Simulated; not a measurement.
# BiTe: single points about a listed cell, part 2 of 2

How do energy, forces, pressure and gap of BiTe change under moves of single atoms, further strains and shifts, distortions that keep the symmetry, other functionals? Each case is one self-consistent run.

DFT PBE, scalar-relativistic, plane waves, PAW. Earlier steps stand in the parts before.

### Step 5. Another functional, on a distorted cell: LDA

The change: strain xx, yy, zz, yz, xz, xy = -3.7, -3.7, -3.7, +0.0, +0.0, +0.0 %.

input.yaml

```yaml
crystal:
  lattice:
    - [0.0, 3.11527265, 3.11527265]
    - [3.11527265, 0.0, 3.11527265]
    - [3.11527265, 3.11527265, 0.0]
  atoms:
    - { symbol: Bi, position: [0.0, 0.0, 0.0] }
    - { symbol: Te, position: [0.5, 0.5, 0.5] }
basis:
  ecutwfc: 420
kpoints:
  mp_grid: { grid: [12, 12, 12] }
hamiltonian:
  xc: lda
scf:
  occupations: { method: gaussian, width: 0.1 }
output:
  forces: true
  stress: true
  eigenvalues: true
```

Started as:

```console
> dft run input.yaml --threads 1 --pin off --max-ram 1331MiB --backend cpu --events-out ev --progress --plain --runs-dir out
```

The log of the run:

```text
Warning: RAYON_NUM_THREADS=1 ignored (pool sized by the plan → 1); use --threads N
Engine: dft, x86_64-unknown-linux-gnu
Pseudopotentials: kind: paw
Pseudopotential: Bi, paw, valence charge 15, recommended cutoff 420 eV (normal), Bi.paw
Pseudopotential: Te, paw, valence charge 16, recommended cutoff 420 eV (normal), Te.paw
Functional definition: SPW92
  exchange = slater_x
  correlation = pw_c
Crystal: 2 atoms, lattice volume = 60.467 Å³
Basis set: ecut = 420 eV, 1243 PW (Γ)
Bands: 20, of which v1, the nominal top of the filled ones, is band 16 counted from 1 (15 counted from 0)
Symmetry: 48 space group operations
Space group: Fm-3m (ITA 225), of the structure as read, at distance tolerance 3.9e-5 Å
k-points: 72 of 1728
Non-local potential: Bi, projectors of the file, l = 0: 2, l = 1: 2, l = 2: 2, l = 3: 2
Non-local potential: Te, projectors of the file, l = 0: 2, l = 1: 2, l = 2: 2, l = 3: 2
PAW form: soft (Blöchl's): semilocal exchange-correlation on the pseudo side does not see the compensation charge
PAW frozen core: Bi, regenerated for the run's functional, and the local potential with it (the file was generated under x = pbe(κ = 0.804, μ = 0.2195149727645171), c = pbe(β = 0.06672455060314922))
PAW frozen core: Te, regenerated for the run's functional, and the local potential with it (the file was generated under x = pbe(κ = 0.804, μ = 0.2195149727645171), c = pbe(β = 0.06672455060314922))
PAW one-centre angular grid: Bi, 590 points (default); XC on 64 Gauss nodes
PAW one-centre angular grid: Te, 590 points (default); XC on 64 Gauss nodes
Initial density: superposition of atomic densities (neutral atoms: chi_scale 0, normalization atom), corrected by the library's trained network
Initial wavefunctions: pseudopotential atomic-orbital guess
Functional: x = slater, c = lda
SCF iter   1: F=—  HF=-18913.184206 eV  |F-HF|=—  |Δ(HF+E_count)|=         —  Δρ=4.36e-3  dr2=6.92e-3  ethr=1.77e-3  ⟨swp⟩=6.2  Hψ=7508  notcnv=0
preconditioner: auto → Kerker (q_TF=auto, 2.441 Å⁻¹)  [metal: Δε(μ)=0.053 eV  Ē_g=9.981 eV  σ=0.100 eV  W_gap=0.29  n_scr=14 (ndim 8)  ℏωp=15.8 eV  f_vac=0.003  D(μ)=0.99/eV (n_scr^D=0)]
SCF iter   2: F=—  HF=-18913.180884 eV  |F-HF|=—  |Δ(HF+E_count)|=   3.32e-3  Δρ=2.69e-3  dr2=2.70e-3  ethr=2.23e-5  ⟨swp⟩=1.8  Hψ=2308  notcnv=0
SCF iter   3: F=—  HF=-18913.180157 eV  |F-HF|=—  |Δ(HF+E_count)|=   7.27e-4  Δρ=6.77e-4  dr2=2.59e-4  ethr=8.70e-6  ⟨swp⟩=2.1  Hψ=2388  notcnv=0
SCF iter   4: F=—  HF=-18913.180013 eV  |F-HF|=—  |Δ(HF+E_count)|=   1.44e-4  Δρ=2.82e-4  dr2=7.20e-5  ethr=8.36e-7  ⟨swp⟩=2.1  Hψ=2469  notcnv=0
SCF iter   5: F=—  HF=-18913.179995 eV  |F-HF|=—  |Δ(HF+E_count)|=   1.77e-5  Δρ=1.13e-4  dr2=8.03e-6  ethr=2.32e-7  ⟨swp⟩=3.0  Hψ=2230  notcnv=0
SCF iter   6: F=—  HF=-18913.179991 eV  |F-HF|=—  |Δ(HF+E_count)|=   4.22e-6  Δρ=1.65e-5  dr2=2.33e-7  ethr=2.59e-8  ⟨swp⟩=2.0  Hψ=2525  notcnv=0
SCF iter   7: F=-18913.179991 eV  HF=-18913.179991 eV  |F-HF|=9.96e-9  |Δ(HF+E_count)|=   1.05e-8  Δρ=6.64e-6  dr2=3.02e-8  ethr=3.23e-10  ⟨swp⟩=8.2  Hψ=7903  notcnv=0
SCF 1 converged in 7 iterations: F = -18913.179991 eV  dr2 = 3.02e-8
SCF converged after 7 iterations
Free energy (F): -18913.179991 eV
Harris-Foulkes:  -18913.179991 eV  (|F-HF|=9.96e-9)
Internal energy: -18913.174963 eV  (E = F + TS)
E sigma→0 (E₀):  -18913.177477 eV
Entropy (-TS):   -0.005028 eV (-2.514 meV/atom)
Fermi energy:    11.275270 eV
--- Per-component energies (eV) ---
  E_band       = -322.416002
  E_kinetic    = 487.512770
  E_local      = -2591.903042  (includes V_loc(G=0)·N_el)
  E_nonlocal   = 259.322245
  E_hartree    = 1222.722678
  E_xc         = -276.276022
  E_vxc        = -251.915135  (∫ρ·V_xc dr)
  E_paw        = -14862.384198  (= ΣΔE_a)
  E_vpaw       = -670.880670  (= ΣTr[D̂ρ^β])
  E_aug_tail   = -0.000746  (compensation charges beyond the density's cutoff)
  E_ewald      = -3152.842424
  E_core_change = 0.673776  (= ΣΔE_core)
  E_smearing   = -0.005028  (= −TS)
  E_closure    = 0.000000  (closes the sum)
  Σ components = -18913.179991   (vs F -18913.179991, Δ=0.00e0)
--- Forces (eV/Å), atoms counted from 1 ---
  atom   1  Bi    -0.00000000     0.00000000    -0.00000000
  atom   2  Te     0.00000000    -0.00000000    -0.00000000
  max |Σ_I F_I| component: 3.41e-29 eV/Å
--- Stress (GPa, compression-positive) ---
        3.675984      -0.000000      -0.000000
        0.000000       3.675984      -0.000000
        0.000000       0.000000       3.675984
  P = ⅓ Tr σ = 3.6760 GPa (36.760 kbar)
--- Band table (eV; the first three rows and the last of 72) ---
  k-point 0: bands = ["-26.0664", "-26.0664", "-26.0602", "-26.0602", "-26.0602", "-11.7890", "-11.7890", "-11.7742", "-11.7742", "-11.7742", "-3.1061", "3.5046", "8.4646", "8.4646", "8.4646", "13.6574", "13.6574", "13.6574", "15.8726", "15.8726"]
  k-point 1: bands = ["-26.0663", "-26.0663", "-26.0602", "-26.0602", "-26.0602", "-11.7896", "-11.7896", "-11.7740", "-11.7736", "-11.7736", "-3.0347", "3.2810", "8.4866", "8.4866", "8.5756", "13.3101", "13.3584", "13.3584", "15.7179", "16.0112"]
  k-point 2: bands = ["-26.0662", "-26.0662", "-26.0601", "-26.0600", "-26.0600", "-11.7912", "-11.7912", "-11.7736", "-11.7718", "-11.7718", "-2.8217", "2.6957", "8.5559", "8.5559", "8.8313", "12.5820", "12.6879", "12.6879", "15.6731", "16.4094"]
  k-point 71: bands = ["-26.0665", "-26.0657", "-26.0596", "-26.0596", "-26.0587", "-11.8090", "-11.7905", "-11.7689", "-11.7689", "-11.7567", "-0.3509", "0.0802", "5.6427", "5.6427", "9.6680", "11.0086", "15.5091", "15.5091", "16.6892", "16.6892"]
```

It took 12 s on 1 thread of an x86-64 CPU, shared host; peak memory 0.38 GiB.

### Step 6. A change within the space group

What differs from the listed cell: strain xx, yy, zz, yz, xz, xy = -3.9, -3.9, -3.9, +0.0, +0.0, +0.0 %.

input.yaml

```yaml
crystal:
  lattice:
    - [0.0, 3.1072822, 3.1072822]
    - [3.1072822, 0.0, 3.1072822]
    - [3.1072822, 3.1072822, 0.0]
  atoms:
    - { symbol: Bi, position: [0.0, 0.0, 0.0] }
    - { symbol: Te, position: [0.5, 0.5, 0.5] }
basis:
  ecutwfc: 420
kpoints:
  mp_grid: { grid: [12, 12, 12] }
hamiltonian:
  xc: pbe
scf:
  occupations: { method: gaussian, width: 0.1 }
output:
  forces: true
  stress: true
  eigenvalues: true
  populations: true
```

Started as:

```console
> dft run input.yaml --threads 1 --pin off --max-ram 1331MiB --backend cpu --events-out ev --progress --plain --runs-dir out
```

The log of the run:

```text
Warning: RAYON_NUM_THREADS=1 ignored (pool sized by the plan → 1); use --threads N
[... 9 set-up lines as earlier in the session ...]
Crystal: 2 atoms, lattice volume = 60.003 Å³
Basis set: ecut = 420 eV, 1211 PW (Γ), exchange–correlation on 60×60×60 points (8 copies of the dense FFT grid, shifted against one another)
Bands: 20, of which v1, the nominal top of the filled ones, is band 16 counted from 1 (15 counted from 0)
[... 2 set-up lines as earlier in the session ...]
k-points: 72 of 1728
[... 8 set-up lines as earlier in the session ...]
SCF iter   1: F=—  HF=-19376.449301 eV  |F-HF|=—  |Δ(HF+E_count)|=         —  Δρ=1.30e-3  dr2=1.80e-3  ethr=1.77e-3  ⟨swp⟩=6.2  Hψ=7358  notcnv=0
preconditioner: auto → Kerker (q_TF=auto, 2.444 Å⁻¹)  [metal: Δε(μ)=0.054 eV  Ē_g=10.003 eV  σ=0.100 eV  W_gap=0.29  n_scr=14 (ndim 8)  ℏωp=15.9 eV  f_vac=0.003  D(μ)=1.01/eV (n_scr^D=0)]
SCF iter   2: F=—  HF=-19376.447364 eV  |F-HF|=—  |Δ(HF+E_count)|=   1.94e-3  Δρ=8.66e-4  dr2=6.24e-4  ethr=5.82e-6  ⟨swp⟩=2.1  Hψ=3058  notcnv=0
SCF iter   3: F=—  HF=-19376.447344 eV  |F-HF|=—  |Δ(HF+E_count)|=   1.99e-5  Δρ=3.41e-4  dr2=1.20e-4  ethr=2.01e-6  ⟨swp⟩=3.0  Hψ=2520  notcnv=0
SCF iter   4: F=—  HF=-19376.447333 eV  |F-HF|=—  |Δ(HF+E_count)|=   1.11e-5  Δρ=1.69e-4  dr2=2.36e-5  ethr=3.86e-7  ⟨swp⟩=1.9  Hψ=1571  notcnv=0
SCF iter   5: F=—  HF=-19376.447327 eV  |F-HF|=—  |Δ(HF+E_count)|=   6.76e-6  Δρ=4.45e-5  dr2=1.88e-6  ethr=7.61e-8  ⟨swp⟩=2.0  Hψ=2525  notcnv=0
SCF iter   6: F=—  HF=-19376.447328 eV  |F-HF|=—  |Δ(HF+E_count)|=   1.05e-6  Δρ=2.59e-5  dr2=2.72e-7  ethr=6.08e-9  ⟨swp⟩=2.0  Hψ=2528  notcnv=0
SCF iter   7: F=-19376.447328 eV  HF=-19376.447328 eV  |F-HF|=5.06e-8  |Δ(HF+E_count)|=   5.66e-8  Δρ=9.74e-6  dr2=4.55e-8  ethr=3.23e-10  ⟨swp⟩=7.7  Hψ=7203  notcnv=0
SCF 1 converged in 7 iterations: F = -19376.447328 eV  dr2 = 4.55e-8
SCF converged after 7 iterations
Free energy (F): -19376.447328 eV
Harris-Foulkes:  -19376.447328 eV  (|F-HF|=5.06e-8)
Internal energy: -19376.442232 eV  (E = F + TS)
E sigma→0 (E₀):  -19376.444780 eV
Entropy (-TS):   -0.005096 eV (-2.548 meV/atom)
Fermi energy:    11.776768 eV
--- Per-component energies (eV) ---
  E_band       = -310.667946
  E_kinetic    = 485.702447
  E_local      = -2567.265101  (includes V_loc(G=0)·N_el)
  E_nonlocal   = 250.108367
  E_hartree    = 1218.398086
  E_xc         = -277.459306
  E_vxc        = -250.837803  (∫ρ·V_xc dr)
  E_paw        = -15324.976056  (= ΣΔE_a)
  E_vpaw       = -665.182508  (= ΣTr[D̂ρ^β])
  E_aug_tail   = -0.000636  (compensation charges beyond the density's cutoff)
  E_ewald      = -3160.950034
  E_smearing   = -0.005096  (= −TS)
  E_closure    = 0.000000  (closes the sum)
  Σ components = -19376.447328   (vs F -19376.447328, Δ=0.00e0)
--- Forces (eV/Å), atoms counted from 1 ---
  atom   1  Bi    -0.00000000     0.00000000     0.00000000
  atom   2  Te     0.00000000    -0.00000000    -0.00000000
  max |Σ_I F_I| component: 3.42e-29 eV/Å
--- Stress (GPa, compression-positive) ---
        8.734699       0.000000      -0.000000
        0.000000       8.734699      -0.000000
       -0.000000       0.000000       8.734699
  P = ⅓ Tr σ = 8.7347 GPa (87.347 kbar)
--- Band table (eV; the first three rows and the last of 72) ---
  k-point 0: bands = ["-25.7394", "-25.7394", "-25.7350", "-25.7350", "-25.7350", "-11.4531", "-11.4531", "-11.4425", "-11.4425", "-11.4425", "-2.6506", "4.1562", "8.8965", "8.8965", "8.8965", "14.1923", "14.1923", "14.1923", "16.2738", "16.2738"]
  k-point 1: bands = ["-25.7394", "-25.7394", "-25.7350", "-25.7349", "-25.7349", "-11.4537", "-11.4537", "-11.4423", "-11.4418", "-11.4418", "-2.5783", "3.9172", "8.9181", "8.9181", "9.0200", "13.8432", "13.8793", "13.8793", "16.1368", "16.4141"]
  k-point 2: bands = ["-25.7393", "-25.7393", "-25.7349", "-25.7348", "-25.7348", "-11.4554", "-11.4554", "-11.4418", "-11.4400", "-11.4400", "-2.3621", "3.2989", "8.9868", "8.9868", "9.3001", "13.1124", "13.1871", "13.1871", "16.1133", "16.8159"]
  k-point 71: bands = ["-25.7396", "-25.7387", "-25.7344", "-25.7344", "-25.7334", "-11.4734", "-11.4546", "-11.4371", "-11.4371", "-11.4248", "0.1554", "0.6178", "6.0438", "6.0438", "10.1221", "11.5193", "15.9981", "15.9981", "17.2297", "17.2297"]
--- Löwdin populations: 2 sites ---
  site symbol       q [e]
     0     Bi     14.9275
     1     Te     15.9862
  spilling = 0.002785 (of n_electrons = 31.000000)
```

Wall time 13 s (1 thread of an x86-64 CPU, shared host); peak memory 0.39 GiB.

Per atom:

| atom | Löwdin electrons |
| --- | --- |
| Bi1 | 14.93 |
| Te2 | 15.99 |

### Step 7. A distortion that keeps the symmetry

What differs from the listed cell: strain xx, yy, zz, yz, xz, xy = -0.7, -0.7, -0.7, +0.0, +0.0, +0.0 %.

Changes to input.yaml since step 6:

```diff
@@ -2,5 +2,5 @@
   lattice:
-    - [0.0, 3.1072822, 3.1072822]
-    - [3.1072822, 0.0, 3.1072822]
-    - [3.1072822, 3.1072822, 0.0]
+    - [0.0, 3.212355, 3.212355]
+    - [3.212355, 0.0, 3.212355]
+    - [3.212355, 3.212355, 0.0]
   atoms:
@@ -20,2 +20,5 @@
   eigenvalues: true
-  populations: true
+  write_density: true
+  write_potential: true
+  elf: true
+  volumetric_format: npy
```

Started as:

```console
> dft run input.yaml --threads 1 --pin off --max-ram 1331MiB --backend cpu --events-out ev --progress --plain --runs-dir out
```

The log of the run:

```text
Warning: RAYON_NUM_THREADS=1 ignored (pool sized by the plan → 1); use --threads N
[... 9 set-up lines as earlier in the session ...]
Crystal: 2 atoms, lattice volume = 66.298 Å³
Basis set: ecut = 420 eV, 1291 PW (Γ), exchange–correlation on 64×64×64 points (8 copies of the dense FFT grid, shifted against one another)
Bands: 20, of which v1, the nominal top of the filled ones, is band 16 counted from 1 (15 counted from 0)
[... 1 set-up line as earlier in the session ...]
Space group: Fm-3m (ITA 225), of the structure as read, at distance tolerance 4.0e-5 Å
k-points: 72 of 1728
[... 8 set-up lines as earlier in the session ...]
SCF iter   1: F=—  HF=-19376.644557 eV  |F-HF|=—  |Δ(HF+E_count)|=         —  Δρ=9.84e-4  dr2=1.23e-3  ethr=1.77e-3  ⟨swp⟩=6.2  Hψ=7371  notcnv=0
preconditioner: auto → LDOS  [metal: Δε(μ)=0.049 eV  Ē_g=9.559 eV  σ=0.100 eV  W_gap=0.27  n_scr=14 (ndim 8)  ℏωp=15.1 eV  f_vac=0.010  D(μ)=1.16/eV (n_scr^D=8)  β→1.0]
SCF iter   2: F=—  HF=-19376.642892 eV  |F-HF|=—  |Δ(HF+E_count)|=   1.66e-3  Δρ=6.33e-4  dr2=1.85e-4  ethr=3.96e-6  ⟨swp⟩=2.2  Hψ=3165  notcnv=0
preconditioner: auto → Kerker (q_TF=auto, 2.404 Å⁻¹)  [metal: Δε(μ)=0.048 eV  Ē_g=9.559 eV  σ=0.100 eV  W_gap=0.26  n_scr=14 (ndim 8)  ℏωp=15.1 eV  f_vac=0.008  D(μ)=1.17/eV (n_scr^D=8)  β→0.5]
SCF iter   3: F=—  HF=-19376.642793 eV  |F-HF|=—  |Δ(HF+E_count)|=   9.94e-5  Δρ=1.93e-4  dr2=2.16e-5  ethr=5.97e-7  ⟨swp⟩=2.0  Hψ=2475  notcnv=0
SCF iter   4: F=—  HF=-19376.642793 eV  |F-HF|=—  |Δ(HF+E_count)|=   3.51e-7  Δρ=4.37e-5  dr2=1.39e-6  ethr=6.95e-8  ⟨swp⟩=2.0  Hψ=2159  notcnv=0
SCF iter   5: F=—  HF=-19376.642793 eV  |F-HF|=—  |Δ(HF+E_count)|=   1.24e-7  Δρ=1.14e-5  dr2=1.45e-7  ethr=4.49e-9  ⟨swp⟩=2.0  Hψ=2170  notcnv=0
SCF iter   6: F=-19376.642793 eV  HF=-19376.642793 eV  |F-HF|=1.13e-8  |Δ(HF+E_count)|=   5.39e-8  Δρ=5.27e-6  dr2=1.91e-8  ethr=3.23e-10  ⟨swp⟩=11.8  Hψ=11546  notcnv=0
SCF 1 converged in 6 iterations: F = -19376.642793 eV  dr2 = 1.91e-8
SCF converged after 6 iterations
Free energy (F): -19376.642793 eV
Harris-Foulkes:  -19376.642793 eV  (|F-HF|=1.13e-8)
Internal energy: -19376.636938 eV  (E = F + TS)
E sigma→0 (E₀):  -19376.639866 eV
Entropy (-TS):   -0.005855 eV (-2.928 meV/atom)
Fermi energy:    10.143237 eV
--- Per-component energies (eV) ---
  E_band       = -355.105281
  E_kinetic    = 482.377386
  E_local      = -2727.718998  (includes V_loc(G=0)·N_el)
  E_nonlocal   = 249.927634
  E_hartree    = 1277.199682
  E_xc         = -275.848289
  E_vxc        = -248.648831  (∫ρ·V_xc dr)
  E_paw        = -15325.015113  (= ΣΔE_a)
  E_vpaw       = -665.442134  (= ΣTr[D̂ρ^β])
  E_aug_tail   = -0.000603  (compensation charges beyond the density's cutoff)
  E_ewald      = -3057.558637
  E_smearing   = -0.005855  (= −TS)
  E_closure    = 0.000000  (closes the sum)
  Σ components = -19376.642793   (vs F -19376.642793, Δ=0.00e0)
--- Forces (eV/Å), atoms counted from 1 ---
  atom   1  Bi    -0.00000000     0.00000000     0.00000000
  atom   2  Te     0.00000000    -0.00000000     0.00000000
  max |Σ_I F_I| component: 3.72e-29 eV/Å
--- Stress (GPa, compression-positive) ---
        1.824290      -0.000000       0.000000
       -0.000000       1.824290      -0.000000
       -0.000000       0.000000       1.824290
  P = ⅓ Tr σ = 1.8243 GPa (18.243 kbar)
--- Band table (eV; the first three rows and the last of 72) ---
  k-point 0: bands = ["-27.1707", "-27.1707", "-27.1692", "-27.1692", "-27.1692", "-13.0162", "-13.0162", "-13.0120", "-13.0120", "-13.0120", "-3.5209", "2.1072", "7.5437", "7.5437", "7.5437", "12.3486", "12.3486", "12.3486", "14.8044", "14.8044"]
  k-point 1: bands = ["-27.1707", "-27.1707", "-27.1691", "-27.1691", "-27.1691", "-13.0165", "-13.0165", "-13.0119", "-13.0116", "-13.0116", "-3.4571", "1.9378", "7.5640", "7.5640", "7.6175", "12.0312", "12.0845", "12.0845", "14.6950", "14.9331"]
  k-point 2: bands = ["-27.1706", "-27.1706", "-27.1691", "-27.1690", "-27.1690", "-13.0175", "-13.0175", "-13.0115", "-13.0104", "-13.0104", "-3.2667", "1.4800", "7.6279", "7.6279", "7.7978", "11.3577", "11.4826", "11.4826", "14.6678", "15.3057"]
  k-point 71: bands = ["-27.1708", "-27.1703", "-27.1688", "-27.1688", "-27.1682", "-13.0276", "-13.0166", "-13.0084", "-13.0084", "-13.0007", "-1.1444", "-0.7535", "5.0493", "5.0493", "8.5523", "9.8955", "14.1617", "14.1617", "15.3277", "15.3277"]
```

Wall time 16 s (1 thread of an x86-64 CPU, shared host); peak memory 0.4 GiB.

Axes a, b and c in the maps are those of this run's conventional cell (a, b, c = 6.425, 6.425, 6.425 Å).

Density in a lattice plane of the grid's cell (edges 6.42 and 6.42 Å, at 0.000 of the third edge), which holds Bi and Te.

Ten even steps from '0' (0.05 e/Å³) to '9' (16.30 e/Å³):
```
332000000025752000000023
210000000001210000000001
000000000000000000000000
000000000000000000000000
000000000000000000000000
000000000000000000000000
000000000000000000000000
210000000001210000000001
752000000023332000000025
983000000124542100000038
752000000023332000000025
210000000001210000000001
000000000000000000000000
000000000000000000000000
000000000000000000000000
000000000000000000000000
000000000000000000000000
210000000001210000000001
332000000025752000000023
542100000038983000000124
```
Columns run along the first of these edges and rows up along the second, over one cell in 24 and 20 even steps from the bottom left corner. Atoms in the plane (fractional): Bi at (0.00, 0.00), Bi at (0.50, 0.50), Te at (0.00, 0.50), Te at (0.50, 0.00).

ELF in the same plane.

Values, 12 rows by 12 columns:
```
0.23 0.41 0.39 0.35 0.59 0.41 0.17 0.41 0.59 0.35 0.39 0.40
0.41 0.39 0.29 0.17 0.47 0.59 0.57 0.59 0.47 0.17 0.29 0.39
0.42 0.35 0.17 0.06 0.17 0.35 0.42 0.35 0.17 0.07 0.17 0.35
0.57 0.59 0.47 0.17 0.29 0.39 0.41 0.39 0.29 0.17 0.47 0.59
0.17 0.41 0.59 0.35 0.39 0.41 0.23 0.40 0.39 0.35 0.59 0.41
0.20 0.17 0.57 0.42 0.41 0.23 0.51 0.23 0.41 0.42 0.57 0.17
0.17 0.41 0.59 0.35 0.39 0.40 0.23 0.41 0.39 0.35 0.59 0.41
0.57 0.59 0.47 0.17 0.29 0.39 0.41 0.39 0.29 0.17 0.47 0.59
0.42 0.35 0.17 0.07 0.17 0.35 0.42 0.35 0.17 0.06 0.17 0.35
0.41 0.39 0.29 0.17 0.47 0.59 0.57 0.59 0.47 0.17 0.29 0.39
0.23 0.40 0.39 0.35 0.59 0.41 0.17 0.41 0.59 0.35 0.39 0.41
0.51 0.23 0.41 0.42 0.57 0.17 0.20 0.17 0.57 0.42 0.41 0.23
```
Columns run along the first of these edges and rows up along the second, over one cell in 12 and 12 even steps from the bottom left corner. Atoms in the plane (fractional): Bi at (0.00, 0.00), Bi at (0.50, 0.50), Te at (0.00, 0.50), Te at (0.50, 0.00).

Both are smooth fields of the valence electrons: close to the nuclei they are not physical.

Maxima of ELF outside the ion cores: 0.62 on the Te–Bi line, 1.2 Å from Te; 0.61 beside Te, off the lines to its neighbours, 1.3 Å from Te.

### Step 8. Summary of results

The summary covers parts 1 to 2.

```
step                                          case  energy (meV/atom)  pressure (GPa)  largest force (eV/Å)  gap on the mesh (eV)
   2                                one atom moved               +0.0             3.1                  0.87                  0.00
   3          a distortion that keeps the symmetry             -87.0*            -0.7                  0.00                  0.00
   4               a change within the space group             -83.3*            -1.4                  0.00                  0.00
   5  another functional, on a distorted cell: LDA                n/a             3.7                  0.00                  0.00
   6               a change within the space group             +15.7*             8.7                  0.00                  0.00
   7          a distortion that keeps the symmetry             -81.9*             1.8                  0.00                  0.00
```

Energies are counted from step 2, with the smearing taken to zero; a star marks another k mesh, which can shift energies by itself, so starred rows don't rank against the others. Other atoms or functionals have another zero of energy (n/a). A gap of 0.00 means none on the mesh at this level.

In words: Among the distorted cells of the listed formula and level the largest force, 0.87 eV/Å, comes in step 2, shared by 2 atoms. The pressure is 8.7 GPa in the smallest cell and -1.4 GPa in the largest; between them shape and moved atoms count too. The distorted cells of the listed formula and level show no gap on the mesh. The runs treat Bi, Te without spin-orbit coupling.
